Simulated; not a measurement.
**YZr: convergence with smearing width**

Input of the first run (smearing width 0.3 eV); the others differ in this setting and in those tied to it:

Contents of input.yaml:

```yaml
crystal:
  lattice:
    - [3.4235833799, 0.0, 0.0]
    - [-1.71179169, 2.964910179, 0.0]
    - [0.0, 0.0, 5.402587]
  atoms:
    - { symbol: Zr, position: [0.3333333333, 0.6666666667, 0.0] }
    - { symbol: "Y", position: [0.6666666667, 0.3333333333, 0.5] }
hamiltonian:
  xc: r2scan
  pseudopotentials: { kind: paw, source: jth }
kpoints:
  mp_grid: { grid: [8, 8, 4] }
scf:
  occupations: { method: fermi_dirac, width: 0.3 }
output:
  forces: true
  stress: true
  eigenvalues: true
```

Potentials or basis: JTH PAW.

Run with:

```sh
$ dft run input.yaml --threads 2 --pin off --max-ram 5632MiB --backend cpu --events-out ev --progress --plain --runs-dir out
```

The cell comes from a database or a generator and needn't be the stable form of this composition.

Hardware: 2 threads of Arm Neoverse V2, with other jobs on the host.

The values tried are 0.3 eV, 0.2 eV, 0.15 eV, 0.1 eV, 0.05 eV, 0.025 eV, 0.01 eV, 0.005 eV, loosest first. From which on does the energy stay within 1 meV/atom of the tightest run that finished?

From 0.15 eV on.

```
smearing width  energy less the tightest run, at zero smearing (meV/atom)  pressure (GPa)  SCF cycles  CPU time (s)  peak memory (GiB)
        0.3 eV                                                       0.16            1.08          10            16               0.63
        0.2 eV                                                      -1.45            0.56          10            16               0.63
       0.15 eV                                                      -0.58            0.42          10            19               0.64
        0.1 eV                                                       0.55            0.36          10            15               0.63
       0.05 eV                                                       0.43            0.36          10            14               0.63
      0.025 eV                                                       0.09            0.34          10            15               0.63
       0.01 eV                                                       0.04            0.29          10            14               0.63
      0.005 eV                                                       0.00            0.28          13            18               0.63
```

Against the tightest run, the pressure stays within 0.1 GPa from 0.1 eV on. Narrower smearing needs a denser k mesh, so at a fixed mesh the narrowest width isn't the most accurate. The tightest run that finished is the yardstick and may itself not be fully converged.
